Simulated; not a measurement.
# In₂N₂H₈: one molecule under many settings, part 2 of 2

Gaussian basis; the settings change from run to run.

## Step 7: PBE0-DH/def2-mTZVPP

Options: atoms shaken by 0.08 Å, density fitting with def2-universal-jkfit, relativity set to scalar, the search for lower states set to light.

Input file in.yaml:

```yaml
crystal:
  periodic: [false, false, false]
  atoms:
    - {symbol: N, position_ang: [-0.930367, 0.364640, -1.105639]}
    - {symbol: In, position_ang: [1.107821, 0.406374, -1.024870]}
    - {symbol: N, position_ang: [1.013798, -0.398129, 1.171975]}
    - {symbol: In, position_ang: [-1.332273, -0.311284, 1.203943]}
    - {symbol: H, position_ang: [-1.278685, -0.228243, -1.585947]}
    - {symbol: H, position_ang: [-1.317586, 1.259580, -1.096727]}
    - {symbol: H, position_ang: [1.869372, 1.888357, -0.924977]}
    - {symbol: H, position_ang: [1.641429, -0.951143, -2.015987]}
    - {symbol: H, position_ang: [1.321144, 0.216419, 1.670530]}
    - {symbol: H, position_ang: [1.461001, -1.319716, 1.408567]}
    - {symbol: H, position_ang: [-1.808469, -1.856561, 0.977836]}
    - {symbol: H, position_ang: [-1.818101, 1.021180, 1.997530]}
basis:
  gaussian: {orbitals: def2-mTZVPP, fitting: {mean_field: def2-universal-jkfit}}
hamiltonian: {xc: {name: PBE0-DH}, pseudopotentials: {relativity: scalar}}
scf: {lower_state_search: light}
output: {forces: true}
```

Command:

```console
$ dft run in.yaml --threads 4 --pin off --events-out ev --progress --plain --max-ram 11315MiB
```

The program printed:

```text
Functional definition: PBE0-DH
  name "PBE0-DH"
  cite "Brémond & Adamo, J. Chem. Phys. 135, 024106 (2011) doi:10.1063/1.3604569"
  cite "Perdew, Burke & Ernzerhof, Phys. Rev. Lett. 77, 3865 (1996) doi:10.1103/PhysRevLett.77.3865"
  parameter a = 1/2
  parameter c = 1/8
  exchange = (1 - a)*pbe_x + a*exact_x
  correlation = (1 - c)*pbe_c + c*(mp2_os + mp2_ss)
734 factors; integrals over basis functions are off by at most 4.6e-1 eV
mean field evaluation 1: about -13437.9365 eV, gradient 7.1e1 eV
mean field evaluation 2: about -13437.9358 eV, gradient 7.1e1 eV
mean field evaluation 4: about -13447.4688 eV, gradient 5.4e0 eV
mean field evaluation 8: about -13447.5450 eV, gradient 1.1e-1 eV
mean field evaluation 16: about -13447.5451 eV, gradient 3.2e-6 eV
mean field -13447.54506544 eV, -494.1881660815 hartree, gradient 3.2e-6 eV, S^2 0.000000; 0 other end points of the search recorded, 0 dependent functions left out
10 core orbitals not correlated: weight in the atoms' cores, before any rotation towards them, 1.000 or more for the frozen orbitals, at most 0.000 for the correlated occupied ones
reference -13447.54511120 eV, -494.1881677632 hartree; 22, 22 occupied and 128, 128 virtual orbitals, 734 factors
second order -22.74209800 eV of doubles, -0.00000000 eV of singles
the calculation of the forces begins
Total energy: -13450.38787345 eV, -494.2926373490 hartree
Relativity: scalar
Atom 0 at    -0.930367     0.364640    -1.105639 Å, force     5.131574     8.217909     9.601549 eV/Å
Atom 1 at     1.107821     0.406374    -1.024870 Å, force     1.807256    -1.597313     0.191732 eV/Å
Atom 2 at     1.013798    -0.398129     1.171975 Å, force    -5.114384    -9.904182    -7.626194 eV/Å
Atom 3 at    -1.332273    -0.311284     1.203943 Å, force     2.083531    -0.149393    -1.351031 eV/Å
Atom 4 at    -1.278685    -0.228243    -1.585947 Å, force    -6.115916    -9.160187    -8.175000 eV/Å
Atom 5 at    -1.317586     1.259580    -1.096727 Å, force    -1.140685     1.145511    -0.658996 eV/Å
Atom 6 at     1.869372     1.888357    -0.924977 Å, force     0.166064     0.652469     0.091973 eV/Å
Atom 7 at     1.641429    -0.951143    -2.015987 Å, force    -0.042093     0.304743     0.219165 eV/Å
Atom 8 at     1.321144     0.216419     1.670530 Å, force     4.813058     8.897866     7.641203 eV/Å
Atom 9 at     1.461001    -1.319716     1.408567 Å, force    -0.802450     1.637425    -0.461080 eV/Å
Atom 10 at    -1.808469    -1.856561     0.977836 Å, force    -0.445373    -1.048033    -0.045125 eV/Å
Atom 11 at    -1.818101     1.021180     1.997530 Å, force    -0.340582     1.003183     0.571804 eV/Å
Dipole moment:    -0.372462     0.068802     0.271040 e Å
```

It took 7.5 s on 4 threads of Arm Neoverse V1, shared host; peak memory 0.49 GiB.

Largest force 13.717 eV/Å, dipole 2.24 D.

## Step 8: HSE06/x2c-TZVPPall

This run has atoms shaken by 0.03 Å, D3(BJ) dispersion.

Input file in.yaml:

```yaml
crystal:
  periodic: [false, false, false]
  atoms:
    - {symbol: N, position_ang: [-0.932513, 0.391851, -1.041069]}
    - {symbol: In, position_ang: [1.285015, 0.360261, -1.036397]}
    - {symbol: N, position_ang: [0.975123, -0.364586, 0.987323]}
    - {symbol: In, position_ang: [-1.221483, -0.287549, 1.026245]}
    - {symbol: H, position_ang: [-1.395469, -0.231122, -1.706523]}
    - {symbol: H, position_ang: [-1.319555, 1.272217, -1.171835]}
    - {symbol: H, position_ang: [1.823245, 1.940468, -0.948375]}
    - {symbol: H, position_ang: [1.793700, -1.052295, -2.005968]}
    - {symbol: H, position_ang: [1.386754, 0.227707, 1.774795]}
    - {symbol: H, position_ang: [1.375225, -1.300949, 1.210459]}
    - {symbol: H, position_ang: [-1.819344, -1.946131, 0.935247]}
    - {symbol: H, position_ang: [-1.773544, 0.993916, 2.064352]}
basis:
  gaussian: {orbitals: x2c-TZVPPall}
hamiltonian: {xc: {name: HSE06}, dispersion: d3bj}
output: {forces: true}
```

Same command.

The program printed:

```text
Functional definition: HSE06
  name "HSE06"
  cite "Heyd, Scuseria & Ernzerhof, J. Chem. Phys. 118, 8207 (2003) doi:10.1063/1.1564060"
  cite "Krukau, Vydrov, Izmaylov & Scuseria, J. Chem. Phys. 125, 224106 (2006) doi:10.1063/1.2404663"
  cite "Heyd & Scuseria, J. Chem. Phys. 120, 7274 (2004) doi:10.1063/1.1668634"
  cite "Ernzerhof & Perdew, J. Chem. Phys. 109, 3313 (1998) doi:10.1063/1.476928"
  cite "Perdew, Burke & Ernzerhof, Phys. Rev. Lett. 77, 3865 (1996) doi:10.1103/PhysRevLett.77.3865"
  parent pbe
  parameter a = 0.25
  parameter omega = 0.11/bohr
  # The whole range is PBE's own exchange, as in plane waves. The composition of these papers is wPBEh.
  exchange = pbe_x - a*pbe_x_sr(omega) + a*exact_x_sr(omega)
  correlation = pbe_c
2146 factors; their error is unknown
137 factors; integrals over basis functions are off by at most 3.7e-7 eV
mean field evaluation 1: about -323142.5128 eV, gradient 8.5e1 eV
mean field evaluation 2: about -323107.0593 eV, gradient 1.4e2 eV
mean field evaluation 4: about -323155.8111 eV, gradient 6.9e0 eV
mean field evaluation 8: about -323155.8890 eV, gradient 3.4e-1 eV
mean field evaluation 16: about -323156.6547 eV, gradient 8.3e-4 eV
mean field -323156.65471690 eV, -11875.7880173983 hartree, gradient 1.0e-5 eV, S^2 0.000000; 0 other end points of the search recorded, 0 dependent functions left out
the calculation of the forces begins
reference -323156.65477624 eV, -11875.7880195788 hartree; 60, 60 occupied and 234, 234 virtual orbitals, 2146 factors
Total energy: -323156.87515296 eV, -11875.7961182741 hartree
Relativity: scalar
Atom 0 at    -0.932513     0.391851    -1.041069 Å, force     0.415498    -1.998429    -0.072315 eV/Å
Atom 1 at     1.285015     0.360261    -1.036397 Å, force     0.044022    -1.085986    -0.705384 eV/Å
Atom 2 at     0.975123    -0.364586     0.987323 Å, force     1.503156    -0.125003     2.562702 eV/Å
Atom 3 at    -1.221483    -0.287549     1.026245 Å, force    -0.417049    -0.520296     0.211478 eV/Å
Atom 4 at    -1.395469    -0.231122    -1.706523 Å, force     0.278287     0.258532     0.237546 eV/Å
Atom 5 at    -1.319555     1.272217    -1.171835 Å, force    -0.813849     1.972252    -0.410455 eV/Å
Atom 6 at     1.823245     1.940468    -0.948375 Å, force     0.236617     0.611654    -0.034846 eV/Å
Atom 7 at     1.793700    -1.052295    -2.005968 Å, force    -0.167831     0.587054     0.332736 eV/Å
Atom 8 at     1.386754     0.227707     1.774795 Å, force    -0.746342    -0.863836    -1.568591 eV/Å
Atom 9 at     1.375225    -1.300949     1.210459 Å, force    -0.545347     0.884418    -0.462775 eV/Å
Atom 10 at    -1.819344    -1.946131     0.935247 Å, force     0.117848     0.388917     0.057379 eV/Å
Atom 11 at    -1.773544     0.993916     2.064352 Å, force     0.094990    -0.109276    -0.147477 eV/Å
Dipole moment:     0.040158     0.082459     0.024590 e Å
```

Run time: 15 s. Hardware: 4 threads of Arm Neoverse V1, shared host; peak memory 1.5 GiB.

Largest force 2.974 eV/Å, dipole 0.46 D.

## Step 9: All runs side by side

```tsv
level	charge	multiplicity	geometry	functions	energy (eV)	time
PBE0/ANO-RCC-VTZP	0	1	scaled	308	-323145.997	29 s
CAM-B3LYP/STO-3G	0	3	shaken	72	-312461.329	8.5 s
BHLYP/x2c-TZVPPall	0	1	shaken	294	-323175.320	23 s
B3LYP5/def2-TZVP	0	3	relaxed	210	-13452.732	34 s
r2SCAN50/def2-SVP	0	1	relaxed	120	-13454.616	16 s
PBE0-DH/def2-mTZVPP	0	1	shaken	160	-13450.388	7.5 s
HSE06/x2c-TZVPPall	0	1	shaken	294	-323156.875	15 s
```

## Step 10: Summary of results

The summary covers parts 1 to 2.

```
quantity                       value
    runs                           7
quickest  PBE0-DH/def2-mTZVPP, 7.5 s
 slowest      B3LYP5/def2-TZVP, 34 s
```

What this shows: The runs differ in state or geometry as well as level, so their energies can't be set against each other. Run time spans a factor of 5, from PBE0-DH/def2-mTZVPP to B3LYP5/def2-TZVP. The jobs differ in tasks and options as well as level. 
